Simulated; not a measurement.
A run of the program is set up as follows.

The input input.yaml:

```yaml
crystal:
  lattice:
    - [1.4606320425, 0.8432963029, 4.7393853233]
    - [-1.4606320425, 0.8432963029, 4.7393853233]
    - [0.0, -1.6865926058, 4.7393853233]
  atoms:
    - { symbol: Cr, position: [0.5, 0.5, 0.5], spin: 6.0 }
    - { symbol: V, position: [0.0, 0.0, 0.0], spin: 4.0 }
    - { symbol: C, position: [0.248759, 0.248759, 0.248759] }
    - { symbol: C, position: [0.751241, 0.751241, 0.751241] }
hamiltonian:
  xc: pbesol
  pseudopotentials: { kind: paw }
magnetization:
  spin_polarized: true
  initial_magnetization: 10.0
  spin_locking: { lock_magnetization: hard }
kpoints:
  mp_grid: { grid: [9, 9, 9] }
scf:
  occupations: { method: fermi_dirac, width: 0.05 }
  lower_state_search: "off"
output:
  forces: true
  stress: true
  eigenvalues: true
```

Potentials or basis: built-in PAW.

The run is started by

```bash
$ dft run input.yaml --threads 2 --pin off --max-ram 5632MiB --backend cpu --events-out ev --progress --plain --runs-dir out
```

(1) Estimate the pressure.

(2) Estimate the largest force.

Results:

(1) 102.0 GPa.

(2) 0.279 eV/Å.

Caveat: the pressure on the cell as given is tens of GPa; the pressure holds a Pulay correction of +0.4 GPa for the finite cutoff; the total moment is fixed, so each spin has its own Fermi level; the PAW data sets come from PBE, with cores solved anew for the run's functional, which leaves a small shift of forces and pressure; the thresholds are loose for stress.

The PBEsol single point behind this (4 atoms in its input) needed 2.9 s of wall time on 2 threads of Intel Xeon 6975P-C (Granite Rapids), with a peak memory of 0.48 GiB. The host was shared, and the program was a development build.
